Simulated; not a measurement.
# CHBGe (singlet): PBE, r2SCAN, PBE0, B3LYP, wB97M-V over vertical spin and charge gaps and displaced geometries, cc-pVDZ, part 2 of 3

Gaussian basis; cc-pVDZ, all electrons in the functionals.

## Step 14: PBE0, charge 1, doublet

Input file in.yaml:

```yaml
crystal:
  periodic: [false, false, false]
  atoms:
    - {symbol: B, position_ang: [0.000000, 0.000000, 1.070100]}
    - {symbol: Ge, position_ang: [0.000000, 0.000000, -0.771300]}
    - {symbol: C, position_ang: [0.000000, 0.000000, -2.546700]}
    - {symbol: H, position_ang: [0.000000, 0.000000, 2.247900]}
basis:
  gaussian: {orbitals: cc-pVDZ}
total_charge: 1
magnetization: {spin_polarized: true, initial_magnetization: 1}
hamiltonian: {xc: {name: PBE0}}
output: {orbitals: {seedname: orbitals}}
```

On the command line:

```bash
> dft run in.yaml --threads 1 --pin off --events-out ev --progress --plain --max-ram 2393MiB
```

Standard output, shortened:

```text
Functional definition: PBE0
  name "PBE0"
  cite "Adamo & Barone, J. Chem. Phys. 110, 6158 (1999) doi:10.1063/1.478522"
  cite "Perdew, Burke & Ernzerhof, Phys. Rev. Lett. 77, 3865 (1996) doi:10.1103/PhysRevLett.77.3865"
  parent pbe
[...]
639 factors; integrals over basis functions are off by at most 1.1e-3 eV
[...]
mean field -58220.64000103 eV, -2139.5690566707 hartree, gradient 7.6e-6 eV, S^2 1.211662; 9 other end points of the search recorded, 0 dependent functions left out
reference -58220.64002353 eV, -2139.5690574975 hartree; 22, 21 occupied and 38, 39 virtual orbitals, 639 factors
Total energy: -58220.64002353 eV, -2139.5690574975 hartree
```

Run time: 17 s. Hardware: 1 thread of Arm Neoverse V2, shared host.

From the report: ⟨S²⟩ of the determinant 1.212 (pure doublet: 0.75).

From charge 0, singlet: +215.3 kcal/mol.

The fields below are evaluated on a grid from the run's orbitals.

Frontier orbitals at PBE0/cc-pVDZ (alpha spin), with the share of their density that lies nearest to each atom:

```tsv
orbital	energy (eV)	lies on
HOMO	-14.11	C3 60 %; Ge2 36 %
LUMO	-10.54	B1 48 %; C3 33 %; Ge2 15 %
```

ELF in a plane through or near 4 of the atoms.

Values, 10 rows by 14 columns:
```
0.00 0.00 0.00 0.00 0.01 0.03 0.05 0.04 0.02 0.00 0.00 0.00 0.00 0.00
0.00 0.00 0.03 0.07 0.07 0.26 0.37 0.30 0.25 0.08 0.01 0.00 0.00 0.00
0.00 0.01 0.28 0.36 0.20 0.54 0.60 0.61 0.51 0.23 0.10 0.01 0.00 0.00
0.00 0.13 0.84 0.83 0.59 0.55 0.36 0.84 0.70 0.73 0.91 0.36 0.00 0.00
0.00 0.41 0.97 0.70 0.75 0.18 0.51 0.76 0.15 0.95 1.00 0.94 0.01 0.00
0.00 0.47 0.98 0.41 0.51 0.21 0.55 0.69 0.69 0.91 1.00 0.97 0.01 0.00
0.00 0.28 0.94 0.89 0.74 0.34 0.22 0.83 0.57 0.91 1.00 0.75 0.00 0.00
0.00 0.04 0.60 0.64 0.38 0.62 0.56 0.78 0.63 0.44 0.46 0.07 0.00 0.00
0.00 0.00 0.16 0.23 0.14 0.45 0.55 0.50 0.43 0.17 0.04 0.00 0.00 0.00
0.00 0.00 0.00 0.01 0.02 0.11 0.18 0.14 0.09 0.02 0.00 0.00 0.00 0.00
```
The map spans 10.3 Å across and 5.2 Å up, centred on the molecule. Atoms in the plane (x, y in Å): B1 (1.1, 0.0), Ge2 (-0.8, 0.0), C3 (-2.5, 0.0), H4 (2.2, 0.0).

On the surface of density 0.002 e/bohr³ the electrostatic potential runs from 3.13 V near C3 to 8.12 V near B1.

The spin density lies nearest to C3 49 %; Ge2 29 %; B1 21 % (beta excess).

## Step 15: PBE0, displaced geometry v1

Input file in.yaml:

```yaml
crystal:
  periodic: [false, false, false]
  atoms:
    - {symbol: B, position_ang: [0.002337, -0.001845, 1.092321]}
    - {symbol: Ge, position_ang: [0.001504, -0.017987, -0.760232]}
    - {symbol: C, position_ang: [0.049468, 0.041323, -2.578245]}
    - {symbol: H, position_ang: [-0.053309, -0.021491, 2.246157]}
basis:
  gaussian: {orbitals: cc-pVDZ}
magnetization: {spin_polarized: true, initial_magnetization: 0}
hamiltonian: {xc: {name: PBE0}}
output: {orbitals: {seedname: orbitals}}
```

Same command.

Standard output, shortened:

```text
Functional definition: PBE0
  name "PBE0"
  cite "Adamo & Barone, J. Chem. Phys. 110, 6158 (1999) doi:10.1063/1.478522"
  cite "Perdew, Burke & Ernzerhof, Phys. Rev. Lett. 77, 3865 (1996) doi:10.1103/PhysRevLett.77.3865"
  parent pbe
[...]
639 factors; integrals over basis functions are off by at most 1.1e-3 eV
[...]
mean field -58229.99352787 eV, -2139.9127924421 hartree, gradient 1.9e-5 eV, S^2 1.017668; 8 other end points of the search recorded, 0 dependent functions left out
reference -58229.99354818 eV, -2139.9127931885 hartree; 22, 22 occupied and 38, 38 virtual orbitals, 639 factors
Total energy: -58229.99354818 eV, -2139.9127931885 hartree
```

Wall time 14 s (1 thread of Arm Neoverse V2, shared host).

From the report: ⟨S²⟩ of the determinant 1.018 (pure singlet: 0.00). The determinant is far from a pure spin state, so its energy mixes those of several spin states (harmless only where they are near-degenerate, as at dissociation).

From charge 0, singlet: -0.4 kcal/mol.

## Step 16: PBE0, displaced geometry v2

Input file in.yaml:

```yaml
crystal:
  periodic: [false, false, false]
  atoms:
    - {symbol: B, position_ang: [0.064568, 0.023749, 1.060941]}
    - {symbol: Ge, position_ang: [-0.100306, 0.032123, -0.768865]}
    - {symbol: C, position_ang: [-0.023685, -0.000301, -2.552445]}
    - {symbol: H, position_ang: [0.059423, -0.055571, 2.260369]}
basis:
  gaussian: {orbitals: cc-pVDZ}
magnetization: {spin_polarized: true, initial_magnetization: 0}
hamiltonian: {xc: {name: PBE0}}
output: {orbitals: {seedname: orbitals}}
```

Launched as before.

Standard output, shortened:

```text
Functional definition: PBE0
  name "PBE0"
  cite "Adamo & Barone, J. Chem. Phys. 110, 6158 (1999) doi:10.1063/1.478522"
  cite "Perdew, Burke & Ernzerhof, Phys. Rev. Lett. 77, 3865 (1996) doi:10.1103/PhysRevLett.77.3865"
  parent pbe
[...]
639 factors; integrals over basis functions are off by at most 1.0e-3 eV
[...]
mean field -58229.97740551 eV, -2139.9121999563 hartree, gradient 2.6e-5 eV, S^2 0.959675; 8 other end points of the search recorded, 0 dependent functions left out
reference -58229.97742567 eV, -2139.9122006972 hartree; 22, 22 occupied and 38, 38 virtual orbitals, 639 factors
Total energy: -58229.97742567 eV, -2139.9122006972 hartree
```

Wall time 10 s (1 thread of Arm Neoverse V2, shared host).

From the report: ⟨S²⟩ of the determinant 0.960 (pure singlet: 0.00). The determinant is far from a pure spin state, so its energy mixes those of several spin states (harmless only where they are near-degenerate, as at dissociation).

From charge 0, singlet: 0.0 kcal/mol.

The fields below are evaluated on a grid from the run's orbitals.

Frontier orbitals at PBE0/cc-pVDZ (alpha spin), with the share of their density that lies nearest to each atom:

```tsv
orbital	energy (eV)	lies on
HOMO	-7.24	B1 42 %; Ge2 37 %; C3 17 %
LUMO	-3.26	C3 51 %; B1 27 %; Ge2 16 %
```

ELF in a plane through or near 4 of the atoms.

Ten even steps from ' ' (0.00) to '@' (1.00):
```
                                                        
                        ........                        
                      ..::::::::::....                  
                  ....------------::......::::..        
            ....::::::==++++++==++==--::--==++==::      
            ::--------==****++++++++==--==****++--      
        ..--##%%%%++==++####++====++++++**##%%%%++..    
        --##@@@@@@%%++==%%##--::::==****##%%@@@@##--    
        ++@@@@@@@@@@--..####::----::**##::**@@@@%%==..  
        ##@@@@@@@@%%..++++**::++++..++++**==@@@@%%++..  
        ##@@@@@@@@%%..==++**--++--::++++::--@@@@%%++..  
        ++@@@@@@@@@@--::##**::++**..++##==##@@@@%%==..  
        ::##@@@@@@##++++%%##::..::--****##%%%%%%##::    
          --##%%##++==++####==----==**++++**####==..    
            ::--::::::==****++++++++++----==++==::      
            ........::--++++++++**++==::::------..      
                  ....::----==++++==--........          
                      ..::::----==::..                  
                        ......::::..                    
                                                        
```
The map spans 10.3 Å across and 5.4 Å up, centred on the molecule. Atoms in the plane (x, y in Å): B1 (-1.1, 0.0), Ge2 (0.8, -0.1), C3 (2.6, 0.0), H4 (-2.3, 0.0).

log10 of the density (e/Å³) in the same plane.

Values, 10 rows by 14 columns:
```
-4.0 -4.0 -4.0 -3.9 -3.3 -3.0 -2.8 -2.7 -2.8 -2.9 -3.2 -3.5 -4.0 -4.0
-4.0 -4.0 -3.8 -3.1 -2.6 -2.3 -2.1 -2.0 -2.0 -2.1 -2.2 -2.5 -3.1 -4.0
-4.0 -4.0 -3.1 -2.3 -1.8 -1.5 -1.3 -1.3 -1.2 -1.3 -1.3 -1.6 -2.2 -3.3
-4.0 -3.9 -2.6 -1.7 -1.1 -0.9 -0.7 -0.7 -0.6 -0.7 -0.6 -0.9 -1.7 -2.8
-4.0 -3.6 -2.1 -0.9 -0.2 -0.2 -0.2  0.1  0.8 -0.1  0.2 -0.2 -1.3 -2.5
-4.0 -3.6 -2.0 -0.7  0.1  0.2  0.0  0.8  2.0  0.0  0.8 -0.1 -1.2 -2.4
-4.0 -3.8 -2.4 -1.3 -0.6 -0.5 -0.4 -0.2  0.2 -0.4 -0.3 -0.6 -1.6 -2.7
-4.0 -4.0 -3.0 -2.2 -1.6 -1.3 -1.1 -0.9 -0.8 -1.0 -1.2 -1.5 -2.2 -3.2
-4.0 -4.0 -3.5 -2.7 -2.3 -1.9 -1.7 -1.5 -1.4 -1.6 -1.9 -2.1 -2.8 -3.8
-4.0 -4.0 -4.0 -3.5 -3.0 -2.6 -2.4 -2.2 -2.2 -2.4 -2.7 -3.1 -3.8 -4.0
```
The map spans 10.3 Å across and 5.4 Å up, centred on the molecule. Atoms in the plane (x, y in Å): B1 (-1.1, 0.0), Ge2 (0.8, -0.1), C3 (2.6, 0.0), H4 (-2.3, 0.0).

On the surface of density 0.002 e/bohr³ the electrostatic potential runs from -1.42 V near C3 to 1.23 V near H4.

The spin density lies nearest to C3 46 % (beta excess); B1 35 %; Ge2 17 %.

## Step 17: B3LYP, charge 0, singlet

Input file in.yaml:

```yaml
crystal:
  periodic: [false, false, false]
  atoms:
    - {symbol: B, position_ang: [0.000000, 0.000000, 1.070100]}
    - {symbol: Ge, position_ang: [0.000000, 0.000000, -0.771300]}
    - {symbol: C, position_ang: [0.000000, 0.000000, -2.546700]}
    - {symbol: H, position_ang: [0.000000, 0.000000, 2.247900]}
basis:
  gaussian: {orbitals: cc-pVDZ}
magnetization: {spin_polarized: true, initial_magnetization: 0}
hamiltonian: {xc: {name: B3LYP}}
```

The command is unchanged.

Standard output, shortened:

```text
Functional definition: B3LYP
  name "B3LYP"
  cite "Stephens, Devlin, Chabalowski & Frisch, J. Phys. Chem. 98, 11623 (1994) doi:10.1021/j100096a001"
  cite "Becke, Phys. Rev. A 38, 3098 (1988) doi:10.1103/PhysRevA.38.3098"
  cite "Lee, Yang & Parr, Phys. Rev. B 37, 785 (1988) doi:10.1103/PhysRevB.37.785"
  cite "Vosko, Wilk & Nusair, Can. J. Phys. 58, 1200 (1980) doi:10.1139/p80-159"
[...]
639 factors; integrals over basis functions are off by at most 1.1e-3 eV
[...]
mean field -58240.83451968 eV, -2140.3111915426 hartree, gradient 1.8e-5 eV, S^2 0.678096; 7 other end points of the search recorded, 0 dependent functions left out
reference -58240.83471049 eV, -2140.3111985550 hartree; 22, 22 occupied and 38, 38 virtual orbitals, 639 factors
Total energy: -58240.83471049 eV, -2140.3111985550 hartree
```

Run time: 10 s. Hardware: 1 thread of Arm Neoverse V2, shared host.

From the report: ⟨S²⟩ of the determinant 0.678 (pure singlet: 0.00). The determinant is far from a pure spin state, so its energy mixes those of several spin states (harmless only where they are near-degenerate, as at dissociation).

## Step 18: B3LYP, charge 0, triplet

Changes to in.yaml since step 17:

```diff
@@ -9,3 +9,3 @@
   gaussian: {orbitals: cc-pVDZ}
-magnetization: {spin_polarized: true, initial_magnetization: 0}
+magnetization: {spin_polarized: true, initial_magnetization: 2}
 hamiltonian: {xc: {name: B3LYP}}
```

The command is unchanged.

Standard output, shortened:

```text
Functional definition: B3LYP
  name "B3LYP"
  cite "Stephens, Devlin, Chabalowski & Frisch, J. Phys. Chem. 98, 11623 (1994) doi:10.1021/j100096a001"
  cite "Becke, Phys. Rev. A 38, 3098 (1988) doi:10.1103/PhysRevA.38.3098"
  cite "Lee, Yang & Parr, Phys. Rev. B 37, 785 (1988) doi:10.1103/PhysRevB.37.785"
  cite "Vosko, Wilk & Nusair, Can. J. Phys. 58, 1200 (1980) doi:10.1139/p80-159"
[...]
639 factors; integrals over basis functions are off by at most 1.1e-3 eV
[...]
mean field -58239.89894617 eV, -2140.2768098505 hartree, gradient 5.7e-6 eV, S^2 2.039683; 8 other end points of the search recorded, 0 dependent functions left out
reference -58239.89913904 eV, -2140.2768169382 hartree; 23, 21 occupied and 37, 39 virtual orbitals, 639 factors
Total energy: -58239.89913904 eV, -2140.2768169382 hartree
```

Wall time 9.5 s (1 thread of Arm Neoverse V2, shared host).

From the report: ⟨S²⟩ of the determinant 2.040 (pure triplet: 2.00).

From charge 0, singlet: +21.6 kcal/mol.

## Step 19: B3LYP, charge 1, doublet

Changes to in.yaml since step 18:

```diff
@@ -9,3 +9,4 @@
   gaussian: {orbitals: cc-pVDZ}
-magnetization: {spin_polarized: true, initial_magnetization: 2}
+total_charge: 1
+magnetization: {spin_polarized: true, initial_magnetization: 1}
 hamiltonian: {xc: {name: B3LYP}}
```

The command is unchanged.

Standard output, shortened:

```text
Functional definition: B3LYP
  name "B3LYP"
  cite "Stephens, Devlin, Chabalowski & Frisch, J. Phys. Chem. 98, 11623 (1994) doi:10.1021/j100096a001"
  cite "Becke, Phys. Rev. A 38, 3098 (1988) doi:10.1103/PhysRevA.38.3098"
  cite "Lee, Yang & Parr, Phys. Rev. B 37, 785 (1988) doi:10.1103/PhysRevB.37.785"
  cite "Vosko, Wilk & Nusair, Can. J. Phys. 58, 1200 (1980) doi:10.1139/p80-159"
[...]
639 factors; integrals over basis functions are off by at most 1.1e-3 eV
[...]
mean field -58231.54069022 eV, -2139.9696496098 hartree, gradient 1.2e-5 eV, S^2 1.073624; 9 other end points of the search recorded, 0 dependent functions left out
reference -58231.54088846 eV, -2139.9696568947 hartree; 22, 21 occupied and 38, 39 virtual orbitals, 639 factors
Total energy: -58231.54088846 eV, -2139.9696568947 hartree
```

Run time: 13 s. Hardware: 1 thread of Arm Neoverse V2, shared host.

From the report: ⟨S²⟩ of the determinant 1.074 (pure doublet: 0.75).

From charge 0, singlet: +214.3 kcal/mol.

## Step 20: B3LYP, displaced geometry v1

Input file in.yaml:

```yaml
crystal:
  periodic: [false, false, false]
  atoms:
    - {symbol: B, position_ang: [0.002337, -0.001845, 1.092321]}
    - {symbol: Ge, position_ang: [0.001504, -0.017987, -0.760232]}
    - {symbol: C, position_ang: [0.049468, 0.041323, -2.578245]}
    - {symbol: H, position_ang: [-0.053309, -0.021491, 2.246157]}
basis:
  gaussian: {orbitals: cc-pVDZ}
magnetization: {spin_polarized: true, initial_magnetization: 0}
hamiltonian: {xc: {name: B3LYP}}
```

Same command.

Standard output, shortened:

```text
Functional definition: B3LYP
  name "B3LYP"
  cite "Stephens, Devlin, Chabalowski & Frisch, J. Phys. Chem. 98, 11623 (1994) doi:10.1021/j100096a001"
  cite "Becke, Phys. Rev. A 38, 3098 (1988) doi:10.1103/PhysRevA.38.3098"
  cite "Lee, Yang & Parr, Phys. Rev. B 37, 785 (1988) doi:10.1103/PhysRevB.37.785"
  cite "Vosko, Wilk & Nusair, Can. J. Phys. 58, 1200 (1980) doi:10.1139/p80-159"
[...]
639 factors; integrals over basis functions are off by at most 1.1e-3 eV
[...]
mean field -58240.85123994 eV, -2140.3118060008 hartree, gradient 6.9e-6 eV, S^2 0.765981; 8 other end points of the search recorded, 0 dependent functions left out
reference -58240.85143136 eV, -2140.3118130355 hartree; 22, 22 occupied and 38, 38 virtual orbitals, 639 factors
Total energy: -58240.85143136 eV, -2140.3118130355 hartree
```

It took 11 s on 1 thread of Arm Neoverse V2, shared host.

From the report: ⟨S²⟩ of the determinant 0.766 (pure singlet: 0.00). The determinant is far from a pure spin state, so its energy mixes those of several spin states (harmless only where they are near-degenerate, as at dissociation).

From charge 0, singlet: -0.4 kcal/mol.

## Step 21: B3LYP, displaced geometry v2

Input file in.yaml:

```yaml
crystal:
  periodic: [false, false, false]
  atoms:
    - {symbol: B, position_ang: [0.064568, 0.023749, 1.060941]}
    - {symbol: Ge, position_ang: [-0.100306, 0.032123, -0.768865]}
    - {symbol: C, position_ang: [-0.023685, -0.000301, -2.552445]}
    - {symbol: H, position_ang: [0.059423, -0.055571, 2.260369]}
basis:
  gaussian: {orbitals: cc-pVDZ}
magnetization: {spin_polarized: true, initial_magnetization: 0}
hamiltonian: {xc: {name: B3LYP}}
```

The command is unchanged.

Standard output, shortened:

```text
Functional definition: B3LYP
  name "B3LYP"
  cite "Stephens, Devlin, Chabalowski & Frisch, J. Phys. Chem. 98, 11623 (1994) doi:10.1021/j100096a001"
  cite "Becke, Phys. Rev. A 38, 3098 (1988) doi:10.1103/PhysRevA.38.3098"
  cite "Lee, Yang & Parr, Phys. Rev. B 37, 785 (1988) doi:10.1103/PhysRevB.37.785"
  cite "Vosko, Wilk & Nusair, Can. J. Phys. 58, 1200 (1980) doi:10.1139/p80-159"
[...]
639 factors; integrals over basis functions are off by at most 1.0e-3 eV
[...]
mean field -58240.83302261 eV, -2140.3111365263 hartree, gradient 2.3e-5 eV, S^2 0.695133; 10 other end points of the search recorded, 0 dependent functions left out
reference -58240.83321373 eV, -2140.3111435499 hartree; 22, 22 occupied and 38, 38 virtual orbitals, 639 factors
Total energy: -58240.83321373 eV, -2140.3111435499 hartree
```

Wall time 11 s (1 thread of Arm Neoverse V2, shared host).

From the report: ⟨S²⟩ of the determinant 0.695 (pure singlet: 0.00). The determinant is far from a pure spin state, so its energy mixes those of several spin states (harmless only where they are near-degenerate, as at dissociation).

From charge 0, singlet: 0.0 kcal/mol.

## Step 22: wB97M-V, charge 0, singlet

Input file in.yaml:

```yaml
crystal:
  periodic: [false, false, false]
  atoms:
    - {symbol: B, position_ang: [0.000000, 0.000000, 1.070100]}
    - {symbol: Ge, position_ang: [0.000000, 0.000000, -0.771300]}
    - {symbol: C, position_ang: [0.000000, 0.000000, -2.546700]}
    - {symbol: H, position_ang: [0.000000, 0.000000, 2.247900]}
basis:
  gaussian: {orbitals: cc-pVDZ}
magnetization: {spin_polarized: true, initial_magnetization: 0}
hamiltonian: {xc: {name: wB97M-V}}
output: {forces: true, orbitals: {seedname: orbitals}}
```

Same command.

Standard output:

```text
Functional definition: wB97M-V
  name "wB97M-V"
  cite "Mardirossian & Head-Gordon, J. Chem. Phys. 144, 214110 (2016) doi:10.1063/1.4952647"
  cite "Becke, J. Chem. Phys. 107, 8554 (1997) doi:10.1063/1.475007"
  cite "Vydrov & Van Voorhis, J. Chem. Phys. 133, 244103 (2010) doi:10.1063/1.3521275"
  # Of w^i u^j: cxij and so on, Table III.
  parameter omega = 0.3/bohr
  parameter cx = 0.15
  parameter cx01 = 1.007
  parameter cx10 = 0.259
  parameter css00 = 0.443
  parameter css04 = -1.437
  parameter css10 = -4.535
  parameter css20 = -3.390
  parameter css43 = 4.278
  parameter cos00 = 1.000
  parameter cos10 = 1.358
  parameter cos20 = 2.924
  parameter cos21 = -8.812
  parameter cos60 = -1.390
  parameter cos61 = 9.142
  parameter b = 6.0
  parameter c = 0.01
  gx(w, u) = 1 - cx + cx01*u + cx10*w
  gss(w, u) = css00 + css04*u^4 + css10*w + css20*w^2 + css43*w^4*u^3
  gos(w, u) = cos00 + cos10*w + (cos20 + cos21*u)*w^2 + (cos60 + cos61*u)*w^6
  exchange = spin_sum(e_x_unif_sr(omega)*gx(b97_w, b97_u_x)) + cx*exact_x_sr(omega) + exact_x_lr(omega)
  correlation = spin_sum(e_c_pw_mod_same_spin*gss(b97_w, b97_u_same))
      + integral(e_c_pw_mod_opposite_spin*gos(b97_w_opposite, b97_u_opposite)) + vv10(b, c)
639 factors; integrals over basis functions are off by at most 1.1e-3 eV
184 factors; integrals over basis functions are off by at most 7.2e-6 eV
mean field evaluation 1: about -58229.0117 eV, gradient 3.0e1 eV
mean field evaluation 2: about -58200.0795 eV, gradient 6.8e1 eV
mean field evaluation 4: about -58234.8448 eV, gradient 3.3e0 eV
mean field evaluation 8: about -58234.9732 eV, gradient 1.9e-1 eV
mean field evaluation 16: about -58234.9734 eV, gradient 7.9e-5 eV
mean field evaluation 32: about -58234.9509 eV, gradient 9.9e-1 eV
mean field evaluation 64: about -58235.3484 eV, gradient 6.2e-5 eV
mean field evaluation 96: about -58235.3484 eV, gradient 4.1e-5 eV
mean field -58235.34837700 eV, -2140.1095795178 hartree, gradient 2.4e-5 eV, S^2 1.017302; 9 other end points of the search recorded, 0 dependent functions left out
the calculation of the forces begins
reference -58235.34840978 eV, -2140.1095807226 hartree; 22, 22 occupied and 38, 38 virtual orbitals, 639 factors
Total energy: -58235.34840978 eV, -2140.1095807226 hartree
Atom 0 at     0.000000     0.000000     1.070100 Å, force     0.000000     0.000000    -0.001690 eV/Å
Atom 1 at     0.000000     0.000000    -0.771300 Å, force    -0.000000    -0.000000     0.907607 eV/Å
Atom 2 at     0.000000     0.000000    -2.546700 Å, force     0.000000    -0.000000    -1.039017 eV/Å
Atom 3 at     0.000000     0.000000     2.247900 Å, force     0.000000    -0.000000     0.133100 eV/Å
Dipole moment:     0.000000     0.000000     0.714199 e Å
```

Wall time 57 s (1 thread of Arm Neoverse V2, shared host); peak memory 0.26 GiB.

From the report: ⟨S²⟩ of the determinant 1.017 (pure singlet: 0.00). The determinant is far from a pure spin state, so its energy mixes those of several spin states (harmless only where they are near-degenerate, as at dissociation).

## Step 23: wB97M-V, charge 0, triplet

Changes to in.yaml since step 22:

```diff
@@ -9,4 +9,4 @@
   gaussian: {orbitals: cc-pVDZ}
-magnetization: {spin_polarized: true, initial_magnetization: 0}
+magnetization: {spin_polarized: true, initial_magnetization: 2}
 hamiltonian: {xc: {name: wB97M-V}}
-output: {forces: true, orbitals: {seedname: orbitals}}
+output: {orbitals: {seedname: orbitals}}
```

The command is unchanged.

Standard output, shortened:

```text
Functional definition: wB97M-V
  name "wB97M-V"
  cite "Mardirossian & Head-Gordon, J. Chem. Phys. 144, 214110 (2016) doi:10.1063/1.4952647"
  cite "Becke, J. Chem. Phys. 107, 8554 (1997) doi:10.1063/1.475007"
  cite "Vydrov & Van Voorhis, J. Chem. Phys. 133, 244103 (2010) doi:10.1063/1.3521275"
  # Of w^i u^j: cxij and so on, Table III.
[...]
  gx(w, u) = 1 - cx + cx01*u + cx10*w
[...]
639 factors; integrals over basis functions are off by at most 1.1e-3 eV
184 factors; integrals over basis functions are off by at most 7.2e-6 eV
[...]
mean field -58234.36592898 eV, -2140.0734752190 hartree, gradient 9.6e-6 eV, S^2 2.162278; 6 other end points of the search recorded, 0 dependent functions left out
reference -58234.36596195 eV, -2140.0734764306 hartree; 23, 21 occupied and 37, 39 virtual orbitals, 639 factors
Total energy: -58234.36596195 eV, -2140.0734764306 hartree
```

It took 34 s on 1 thread of Arm Neoverse V2, shared host.

From the report: ⟨S²⟩ of the determinant 2.162 (pure triplet: 2.00).

From charge 0, singlet: +22.7 kcal/mol.

[end of part 2 of 3]
